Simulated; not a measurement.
# ZnO: H on a O site, part 2 of 3

What does H on a O site do to the electrons of ZnO (P6_3mc host)? The defect is relaxed in a supercell and its densities are compared with the perfect crystal's.

DFT PBE, scalar-relativistic, plane waves, PAW. Earlier steps stand in the parts before.

## (4) The neutral defect

input.yaml reads:

```yaml
crystal:
  lattice:
    - [-4.873962, 2.813983, 5.205709]
    - [4.873962, -2.813983, 5.205709]
    - [4.873962, 8.44195, -5.205709]
  atoms:
    - { symbol: Zn, position: [0.4164047296, 0.2488891129, 0.1668711707], spin: 0.2 }
    - { symbol: Zn, position: [0.9187468034, 0.7552456316, 0.1667856863] }
    - { symbol: Zn, position: [0.7511009898, 0.0870196801, 0.3342134624] }
    - { symbol: Zn, position: [0.2489771827, 0.580812199, 0.3325336663], spin: 0.2 }
    - { symbol: Zn, position: [0.0815701886, 0.9134099073, 0.4985405539] }
    - { symbol: Zn, position: [0.5851530998, 0.4162724359, 0.5024045229] }
    - { symbol: Zn, position: [0.4149496016, 0.746349049, 0.6648975504] }
    - { symbol: Zn, position: [0.9163180367, 0.2473017757, 0.6674451858] }
    - { symbol: Zn, position: [0.7491118665, 0.5818357694, 0.834337947] }
    - { symbol: Zn, position: [0.249652333, 0.0804809448, 0.8307339427] }
    - { symbol: Zn, position: [0.0811220437, 0.4156956479, -0.0021143894], spin: 0.2 }
    - { symbol: Zn, position: [0.5835539814, 0.9198898756, -0.001022116] }
    - { symbol: Zn, position: [-0.000464508, 0.1675980849, 0.1667240299], spin: 0.2 }
    - { symbol: Zn, position: [0.5043586131, 0.6714418062, 0.1665621036] }
    - { symbol: Zn, position: [0.3346592234, -0.0014262995, 0.334798675] }
    - { symbol: Zn, position: [0.8308089658, 0.5011069068, 0.3329866224] }
    - { symbol: Zn, position: [0.6658124456, 0.8319704297, 0.4991614331] }
    - { symbol: Zn, position: [0.1663536035, 0.3307852565, 0.5017643661] }
    - { symbol: Zn, position: [-0.0009668606, 0.6641478045, 0.6664643517] }
    - { symbol: Zn, position: [0.4991580027, 0.1645013686, 0.6667282824] }
    - { symbol: Zn, position: [0.3334216953, 0.499771095, 0.8337923368] }
    - { symbol: Zn, position: [0.8308825702, -0.0046264066, 0.8312740803] }
    - { symbol: Zn, position: [0.6642712504, 0.3349726948, 0.0003117724] }
    - { symbol: Zn, position: [0.1665137911, 0.8310393973, -0.0014596104] }
    - { symbol: H, position: [0.1913688019, 0.3574515813, 0.1675871887], spin: 0.2 }
    - { symbol: O, position: [0.6924258973, 0.8615812123, 0.1664802411] }
    - { symbol: O, position: [0.5204444212, 0.1915106498, 0.3319684433] }
    - { symbol: O, position: [0.0245083251, 0.6855415248, 0.3295048933] }
    - { symbol: O, position: [0.8555691988, 0.0225917872, 0.498747471] }
    - { symbol: O, position: [0.3536814876, 0.5188361253, 0.4953781329] }
    - { symbol: O, position: [0.1886988009, 0.8538881722, 0.6652386927] }
    - { symbol: O, position: [0.6903004519, 0.3552567779, 0.6680075439] }
    - { symbol: O, position: [0.5231898112, 0.6911188229, 0.8341345182] }
    - { symbol: O, position: [0.0247164649, 0.1894618814, 0.8372899767] }
    - { symbol: O, position: [0.8609142374, 0.5233116575, 0.0036050123] }
    - { symbol: O, position: [0.3551623977, 0.0268941522, 0.0014643613] }
    - { symbol: O, position: [0.6006811216, 0.4394948433, 0.1666868283] }
    - { symbol: O, position: [0.1102449548, 0.9473951933, 0.1666802949] }
    - { symbol: O, position: [0.9433122533, 0.27630321, 0.3316378073] }
    - { symbol: O, position: [0.4361799707, 0.7671986355, 0.3305833131] }
    - { symbol: O, position: [0.2726465731, 0.1039778161, 0.4995830839] }
    - { symbol: O, position: [0.7728142952, 0.6056648927, 0.4995294803] }
    - { symbol: O, position: [0.6053672617, 0.9372358006, 0.6655151702] }
    - { symbol: O, position: [0.1063611269, 0.4379794639, 0.6675636037] }
    - { symbol: O, position: [0.9397910632, 0.7711466527, 0.8336531314] }
    - { symbol: O, position: [0.4399021674, 0.2730522837, 0.8336802697] }
    - { symbol: O, position: [0.2723797603, 0.6038243047, 0.0024336305] }
    - { symbol: O, position: [0.778761065, 0.1118199613, 0.0016849891] }
magnetization:
  spin_polarized: true
basis:
  ecutwfc: 420
  fft_grid_basis: typed
kpoints:
  mp_grid: { grid: [2, 2, 2] }
hamiltonian:
  xc: pbe
  pseudopotentials: { kind: paw }
scf:
  occupations: { method: gaussian, width: 0.05 }
output:
  forces: true
  stress: false
  eigenvalues: true
  bader: true
  write_density: true
  volumetric_format: npy
  populations: true
```

Command:

```console
dft run input.yaml --threads 8 --pin off --max-ram 16384MiB --backend cpu --events-out ev --progress --plain --runs-dir out
```

Output:

```text
Warning: RAYON_NUM_THREADS=8 ignored (pool sized by the plan → 8); use --threads N
Engine: dft, x86_64-unknown-linux-gnu
Pseudopotentials: kind: paw
Pseudopotential: Zn, paw, valence charge 12, recommended cutoff 420 eV (normal), Zn.paw
Pseudopotential: H, paw, valence charge 1, recommended cutoff 420 eV (normal), H.paw
Pseudopotential: O, paw, valence charge 6, recommended cutoff 420 eV (normal), O.paw
Functional definition: PBE
  parameter kappa = 0.804
  parameter beta = 0.06672455060314922
  exchange = pbe_x(kappa = kappa, mu = beta*pi^2/3)
  correlation = pbe_c(beta = beta)
Crystal: 48 atoms, lattice volume = 571.181 Å³
Basis set: ecut = 420 eV, 11191 PW (Γ), exchange–correlation on 108×108×150 points (8 copies of the dense FFT grid, shifted against one another)
Bands: 262, of which v1, the nominal top of the filled ones, is band 214 counted from 1 (213 counted from 0)
Symmetry: 1 space group operations
Space group: P1 (ITA 1), of the structure as read, at distance tolerance 8.3e-5 Å
Magnetic group: BNS 1.1 (UNI 1), of the structure as read, at distance tolerance 8.3e-5 Å
k-points: 8
Non-local potential: Zn, projectors of the file, l = 0: 2, l = 1: 2, l = 2: 3, l = 3: 1
Non-local potential: H, projectors of the file, l = 0: 2, l = 1: 1
Non-local potential: O, projectors of the file, l = 0: 2, l = 1: 2, l = 2: 1
PAW form: soft (Blöchl's): semilocal exchange-correlation on the pseudo side does not see the compensation charge
PAW one-centre angular grid: Zn, 590 points (default); XC on 64 Gauss nodes
PAW one-centre angular grid: H, 110 points (default); XC on 64 Gauss nodes
PAW one-centre angular grid: O, 110 points (default); XC on 64 Gauss nodes
Initial density: superposition of atomic densities (chi_scale 0.1, normalization cell, long waves kept (reshape's long-wave potential 0.34 eV rms))
Starting moments: Σ|m| = 1 μB on 5 of 48 sites
Initial wavefunctions: pseudopotential atomic-orbital guess
Functional: x = pbe(κ = 0.804, μ = 0.2195149727645171), c = pbe(β = 0.06672455060314922)
SCF iter   1: F=—  HF=-92741.767218 eV  |F-HF|=—  |Δ(HF+E_count)|=         —  Δρ=5.31e-2 (↑4.75e-2 ↓5.31e-2)  dr2=3.14e1  dr2_m=3.24e-1  M=0.223 μB ∫|m|=0.240 μB  β_m=0.30  ethr=3.10e-3  ⟨swp⟩=6.0  Hψ=15292  notcnv=0  defer=6
preconditioner: auto → Kerker (q_TF=auto, 2.599 Å⁻¹)  [metal: Δε(μ)=0.026 eV  Ē_g=13.747 eV  σ=0.050 eV  W_gap=0.29  n_scr=172 (ndim 8)  ℏωp=32.1 eV  f_vac=0.000  D(μ)=9.22/eV (n_scr^D=40)]
spin=Collinear: Kerker preconditioning applied to the charge; magnetization (m = ρ↑ − ρ↓) channel mixes plain (no charge-response kernel on spin).
SCF iter   2: F=—  HF=-92734.624692 eV  |F-HF|=—  |Δ(HF+E_count)|=    7.14e0  Δρ=3.02e-2 (↑2.64e-2 ↓3.02e-2)  dr2=1.16e1  dr2_m=1.62e-1  M=0.177 μB ∫|m|=0.192 μB  β_m=0.30  ethr=3.10e-3  ⟨swp⟩=2.0  Hψ=7956  notcnv=0  defer=684
SCF iter   3: F=—  HF=-92731.436102 eV  |F-HF|=—  |Δ(HF+E_count)|=    3.19e0  Δρ=9.01e-3 (↑7.72e-3 ↓9.01e-3)  dr2=1.83e0  dr2_m=8.17e-2  M=0.136 μB ∫|m|=0.148 μB  β_m=0.30  ethr=2.71e-3  ⟨swp⟩=2.1  Hψ=6633  notcnv=0  defer=684
[... 5 lines left out ...]
spin-set hold released at iteration 7 (site moments contracting): the magnetisation degrees of freedom join the quasi-Newton model from the next iteration; the mixer history was flushed
[... 10 lines left out ...]
SCF iter  18: F=—  HF=-92730.856919 eV  |F-HF|=—  |Δ(HF+E_count)|=   1.79e-7  Δρ=3.30e-6 (↑3.30e-6 ↓3.14e-6)  dr2=2.60e-7  dr2_m=4.25e-9  M=0.001 μB ∫|m|=0.001 μB  β_m=0.82  ethr=1.96e-10  ⟨swp⟩=2.0  Hψ=6594  notcnv=0  defer=684
SCF iter  19: F=—  HF=-92730.856919 eV  |F-HF|=—  |Δ(HF+E_count)|=   8.60e-9  Δρ=1.30e-6 (↑1.18e-6 ↓1.30e-6)  dr2=5.08e-8  dr2_m=1.69e-9  M=0.000 μB ∫|m|=0.000 μB  β_m=0.88  ethr=2.34e-11  ⟨swp⟩=11.9  Hψ=24085  notcnv=0
SCF iter  20: F=-92730.856919 eV  HF=-92730.856919 eV  |F-HF|=3.15e-8  |Δ(HF+E_count)|=   7.03e-9  Δρ=1.03e-6 (↑1.01e-6 ↓1.03e-6)  dr2=2.18e-8  dr2_m=2.35e-10  M=0.000 μB ∫|m|=0.000 μB  ethr=1.19e-11  ⟨swp⟩=4.0  Hψ=11766  notcnv=0
SCF 1 converged in 20 iterations: F = -92730.856919 eV  dr2 = 2.18e-8
WARN: the starting moments were not kept: the SCF closed with an absolute magnetisation of 9.2e-5 μB, where they sum to 1 μB in size (5 sites). That is at most 0.1 of that sum. Measured as dr2_m measures the in/out step, that magnetisation stands 1.5e-10 eV from none, at or under the dr2_threshold of 1.0e-7 eV: it is no larger than a step whose dr2_m would equal this threshold. The system may hold no moment; this SCF shows only that its start led to no more than that. To try another start: raise the starting moments (crystal.atoms[].spin, magnetization.per_species, magnetization.initial_magnetization, or on a non-collinear deck that types none of these the spinor_matrix: blocks that start its atoms; where the total moment is fixed, keep their sum and leave initial_magnetization as it is; typed ones take the place of any that the run laid by itself, positive ones on a crystal's lanthanoids without a Hubbard term where scf.initial_density.shell_occupations: [] is typed) or, if the notice of its spin-set hold's release reads "site moments contracting" or "site moments show no strong build", lengthen the hold (scf.mixing.spin_hold: { on: { confirm: 4 } }). Each may lead to a state that holds a moment. A second SCF, from the converged charge density, with the starting moments and any scf.initial_density.shell_occupations laid on it anew, would have followed, and was not run: the deck does not ask for one (magnetization.retry_lost_moments is false, the default). To let it run, set magnetization.retry_lost_moments: true and run the deck again, where that key's refused combinations let it; where memory then withholds it, that run's warning says so.
SCF converged after 20 iterations
Magnetization: 0.0001 μB (213.5000 up, 213.5000 down)
Absolute magnetization: 0.0001 μB (∫|ρ↑−ρ↓|, with the PAW one-centre terms)
Spin contamination: 0.0000 ħ² per cell (⟨S²⟩ above its minimum at these occupations)
Per-site moments (μB) at R_I (Å): [(2.7578866990321765e-7, 0.8035280369206607), (1.6320179160515278e-7, 0.8139135416798141), (1.9705726147576492e-7, 0.8141957224918507), (3.0353553897630124e-8, 0.8031355376263695), (1.2108547902233342e-7, 0.8150923050508256), (3.813620257573407e-8, 0.81256234014705), (6.526898631522048e-8, 0.8159880253749874), (6.579828798516905e-8, 0.816105471231366), (1.1990424637318785e-7, 0.8150918397792518), (3.8106678765140765e-8, 0.8120314026505075), (2.939043903243836e-8, 0.8007043868335046), (1.9907672291533993e-7, 0.8145190696674278), (2.40625817297979e-7, 0.8027840655990346), (9.810986904494867e-8, 0.8123341114336867), (8.1170001088144e-8, 0.8112033758447675), (7.6996353382299e-8, 0.8107081741418284), (9.082811281064036e-8, 0.8145841458293384), (3.614844391352635e-8, 0.8123834202538599), (5.122386736507484e-8, 0.815950670936132), (5.0809254590543354e-8, 0.8158405909617013), (9.050714837974565e-8, 0.8144411617414279), (3.6048287900132935e-8, 0.8119899838871341), (7.699888613067757e-8, 0.8106711925749676), (8.080125032494222e-8, 0.8111213930193277), (-2.1941797352087093e-6, 0.8062547913677891), (-5.725029460826784e-7, 0.8123341114336867), (1.1264650138737394e-6, 0.8036283301143021), (1.182966497378619e-6, 0.8043814854973588), (4.1325776882813346e-7, 0.8141957224918507), (1.7477965835981389e-6, 0.8031355376263695), (1.0379165820218556e-6, 0.8120314026505075), (1.031473686655121e-6, 0.81256234014705), (4.261405078417816e-7, 0.8145190696674278), (1.729524388655744e-6, 0.8007043868335046), (1.164983208206352e-6, 0.8026692271475748), (1.1305399812525908e-6, 0.8035280369206607), (1.2179649441353856e-6, 0.8055352015808057), (1.2039990069040669e-6, 0.8033725910072494), (1.136315856584967e-6, 0.8028832903648496), (1.0442058078675556e-6, 0.8064571354769701), (1.0889973154835438e-6, 0.8112033758447675), (1.1140629276151443e-6, 0.8107081741418284), (9.979346365724317e-7, 0.8119899838871341), (9.902617871666415e-7, 0.8123834202538599), (1.0875613712955225e-6, 0.8111213930193277), (1.1143607258674287e-6, 0.8106711925749676), (1.0358938184678126e-6, 0.8051514910221196), (1.1394004027168432e-6, 0.8027840655990346)]
Free energy (F): -92730.856919 eV
Harris-Foulkes:  -92730.856919 eV  (|F-HF|=3.15e-8)
Internal energy: -92730.842483 eV  (E = F + TS)
E sigma→0 (E₀):  -92730.849701 eV
Entropy (-TS):   -0.014436 eV (-0.301 meV/atom)
Fermi energy:    9.395155 eV
--- Per-component energies (eV) ---
  E_band       = 740.309897
  E_kinetic    = 7180.650493
  E_local      = -48028.997113  (includes V_loc(G=0)·N_el)
  E_nonlocal   = 15967.686444
  E_hartree    = 19761.691716
  E_xc         = -4976.820696
  E_vxc        = -3398.463504  (∫ρ·V_xc dr)
  E_paw        = -47599.779728  (= ΣΔE_a)
  E_vpaw       = -10504.005793  (= ΣTr[D̂ρ^β])
  E_aug_tail   = 0.047049  (compensation charges beyond the density's cutoff)
  E_ewald      = -35035.320648
  E_smearing   = -0.014436  (= −TS)
  E_closure    = -0.000000  (closes the sum)
  Σ components = -92730.856919   (vs F -92730.856919, Δ=0.00e0)
--- Forces (eV/Å), atoms counted from 1 ---
  atom   1  Zn     0.01877422    -0.01011771    -0.02363892
  atom   2  Zn    -0.00088406     0.00320075     0.00313326
  atom   3  Zn     0.00671714    -0.00277682     0.00240764
  atom   4  Zn    -0.00379380     0.01029958    -0.01148324
  atom   5  Zn     0.00502140    -0.00043258    -0.01372843
  atom   6  Zn     0.00304231    -0.01319751    -0.01615200
  atom   7  Zn    -0.00269022     0.00012872    -0.01405863
  atom   8  Zn     0.00317761     0.01189166    -0.01668924
  atom   9  Zn     0.00591796    -0.00521349    -0.01109264
  atom  10  Zn     0.01940397     0.00320491    -0.01677053
  atom  11  Zn    -0.00296256     0.02535434    -0.01282204
  atom  12  Zn     0.00354255    -0.00595078     0.00362037
  atom  13  Zn    -0.00395991     0.00209726     0.00495223
  atom  14  Zn     0.00769895    -0.00174835     0.00172629
  atom  15  Zn    -0.01281781    -0.00972487    -0.01162187
  atom  16  Zn    -0.00695770    -0.00448222    -0.01002470
  atom  17  Zn    -0.00344781    -0.01360823    -0.02276321
  atom  18  Zn    -0.00798328    -0.01172745    -0.01544724
  atom  19  Zn     0.00273873     0.00058002    -0.01787924
  atom  20  Zn    -0.00091889    -0.00111502    -0.01925000
  atom  21  Zn     0.00729984     0.01045456    -0.01758064
  atom  22  Zn     0.01338777     0.01516579    -0.01017981
  atom  23  Zn    -0.00362264     0.01096913    -0.01247648
  atom  24  Zn     0.00583854     0.01321453    -0.00346434
  atom  25  H     -0.00945686    -0.00441669    -0.00180749
  atom  26  O     -0.01415775     0.00706846    -0.01591053
  atom  27  O     -0.00092684     0.01649309     0.00604256
  atom  28  O      0.02409997    -0.02777061     0.00554596
  atom  29  O     -0.00831868     0.00080421     0.01380285
  atom  30  O     -0.00737187     0.02547908     0.01931598
  atom  31  O     -0.00676286    -0.00411006     0.01633875
  atom  32  O      0.00361381    -0.00136177     0.01773188
  atom  33  O     -0.00510533     0.00338357     0.01203942
  atom  34  O     -0.02616280    -0.01685458     0.02051477
  atom  35  O      0.02683976    -0.01107967     0.00154453
  atom  36  O     -0.02383068    -0.00278241     0.00358298
  atom  37  O     -0.00376844     0.00148386     0.04029848
  atom  38  O     -0.01704121     0.01046678    -0.01002930
  atom  39  O      0.01708278     0.00895258     0.00756484
  atom  40  O      0.00276150     0.00350886     0.02634778
  atom  41  O      0.00430524    -0.00146146     0.01037654
  atom  42  O      0.00079778     0.00251817     0.01752045
  atom  43  O      0.00151233     0.00210768     0.01017817
  atom  44  O     -0.00063706    -0.00701001     0.01724665
  atom  45  O     -0.00162319    -0.00286032     0.00375524
  atom  46  O     -0.00164875    -0.00148426     0.01928436
  atom  47  O     -0.00801217    -0.00511039     0.02249287
  atom  48  O      0.00129163    -0.02242666    -0.00251508
  max |Σ_I F_I| component: 2.07e-5 eV/Å
--- Band table (eV; the first three rows and the last of 16) ---
[... 4 lines left out ...]
--- Löwdin populations: 48 sites ---
  site symbol       q [e]    m [muB]
     0     Zn     10.6278     0.0000
     1     Zn     10.5975     0.0000
     2     Zn     10.6022     0.0000
     3     Zn     10.6219     0.0000
     4     Zn     10.5979     0.0000
     5     Zn     10.5935     0.0000
     6     Zn     10.5978     0.0000
     7     Zn     10.5981     0.0000
     8     Zn     10.5986     0.0000
     9     Zn     10.5930     0.0000
    10     Zn     10.6242     0.0000
    11     Zn     10.6028     0.0000
    12     Zn     10.6290     0.0000
    13     Zn     10.5937     0.0000
    14     Zn     10.5926     0.0000
    15     Zn     10.5944     0.0000
    16     Zn     10.5966     0.0000
    17     Zn     10.5923     0.0000
    18     Zn     10.5922     0.0000
    19     Zn     10.5923     0.0000
    20     Zn     10.5971     0.0000
    21     Zn     10.5922     0.0000
    22     Zn     10.5945     0.0000
    23     Zn     10.5928     0.0000
    24      H      1.5683    -0.0000
    25      O      7.2568     0.0000
    26      O      7.2553     0.0000
    27      O      7.2551     0.0000
    28      O      7.2528     0.0000
    29      O      7.2554     0.0000
    30      O      7.2556     0.0000
    31      O      7.2554     0.0000
    32      O      7.2526     0.0000
    33      O      7.2550     0.0000
    34      O      7.2551     0.0000
    35      O      7.2550     0.0000
    36      O      7.2563     0.0000
    37      O      7.2581     0.0000
    38      O      7.2562     0.0000
    39      O      7.2548     0.0000
    40      O      7.2573     0.0000
    41      O      7.2573     0.0000
    42      O      7.2560     0.0000
    43      O      7.2559     0.0000
    44      O      7.2573     0.0000
    45      O      7.2572     0.0000
    46      O      7.2547     0.0000
    47      O      7.2558     0.0000
  spilling = 0.009685 (of n_electrons = 427.000000)
--- Bader charges: 48 sites ---
  site symbol  charge [e]  shift [e]    m [muB]
     0     Zn      1.1218     0.0101     0.0000
     1     Zn      1.2006     0.0115     0.0000
     2     Zn      1.1966     0.0113     0.0000
     3     Zn      1.1237     0.0101     0.0000
     4     Zn      1.2005     0.0113     0.0000
     5     Zn      1.2035     0.0116     0.0000
     6     Zn      1.2005     0.0114     0.0000
     7     Zn      1.2002     0.0113     0.0000
     8     Zn      1.1997     0.0113     0.0000
     9     Zn      1.2041     0.0116     0.0000
    10     Zn      1.1260     0.0103     0.0000
    11     Zn      1.1964     0.0111     0.0000
    12     Zn      1.1222     0.0103     0.0000
    13     Zn      1.1994     0.0117     0.0000
    14     Zn      1.2052     0.0117     0.0000
    15     Zn      1.2041     0.0116     0.0000
    16     Zn      1.2006     0.0115     0.0000
    17     Zn      1.2058     0.0116     0.0000
    18     Zn      1.2037     0.0116     0.0000
    19     Zn      1.2035     0.0116     0.0000
    20     Zn      1.2000     0.0114     0.0000
    21     Zn      1.2061     0.0116     0.0000
    22     Zn      1.2041     0.0116     0.0000
    23     Zn      1.2049     0.0117     0.0000
    24      H     -0.4625     0.0014     0.0000
    25      O     -1.2228     0.0119     0.0000
    26      O     -1.2191     0.0119     0.0000
    27      O     -1.2197     0.0118     0.0000
    28      O     -1.2201     0.0117     0.0000
    29      O     -1.2191     0.0119     0.0000
    30      O     -1.2212     0.0118     0.0000
    31      O     -1.2213     0.0118     0.0000
    32      O     -1.2202     0.0117     0.0000
    33      O     -1.2187     0.0119     0.0000
    34      O     -1.2195     0.0118     0.0000
    35      O     -1.2191     0.0119     0.0000
    36      O     -1.2191     0.0120     0.0000
    37      O     -1.2218     0.0119     0.0000
    38      O     -1.2206     0.0118     0.0000
    39      O     -1.2184     0.0118     0.0000
    40      O     -1.2218     0.0119     0.0000
    41      O     -1.2221     0.0118     0.0000
    42      O     -1.2215     0.0118     0.0000
    43      O     -1.2215     0.0118     0.0000
    44      O     -1.2219     0.0119     0.0000
    45      O     -1.2221     0.0118     0.0000
    46      O     -1.2183     0.0119     0.0000
    47      O     -1.2207     0.0117     0.0000
  estimated error of the sums over rays = 3.5e-4 e
```

Run time: 87 s. Hardware: 8 threads of Intel Xeon 6975P-C (Granite Rapids), shared host; peak memory 5.8 GiB.

Density of the defect cell less that of the perfect one in a lattice plane of the grid's cell (edges 7.67 and 7.67 Å, at 0.166 of the third edge), which holds Zn and H and O.

Ten even steps from ' ' (-5.44 e/Å³) to '@' (3.18 e/Å³):
```
************************************************
**++++++****************************************
****++**************************++**************
******************************++++++******##@@%%
******************************************==++##
************************@@@@**************==--++
**********************----##********************
**********************++++**********************
************************************************
************************************************
******++++++++****************++++**************
****++==::..==++****************++**************
****++--    --++********************************
****++==::--==++****++++************************
******++++++************************************
##**********************************************
++++********************************************
++**********************************************
************************************************
******##****************************************
```
Columns run along the first of these edges and rows up along the second, over one cell in 24 and 20 even steps from the bottom left corner. Atoms in the plane (fractional): Zn at (0.42, 0.25), Zn at (0.92, 0.76), Zn at (1.00, 0.17), Zn at (0.50, 0.67), H at (0.19, 0.36), O at (0.69, 0.86), O at (0.60, 0.44), O at (0.11, 0.95).

(Continued in part 3 of 3.)
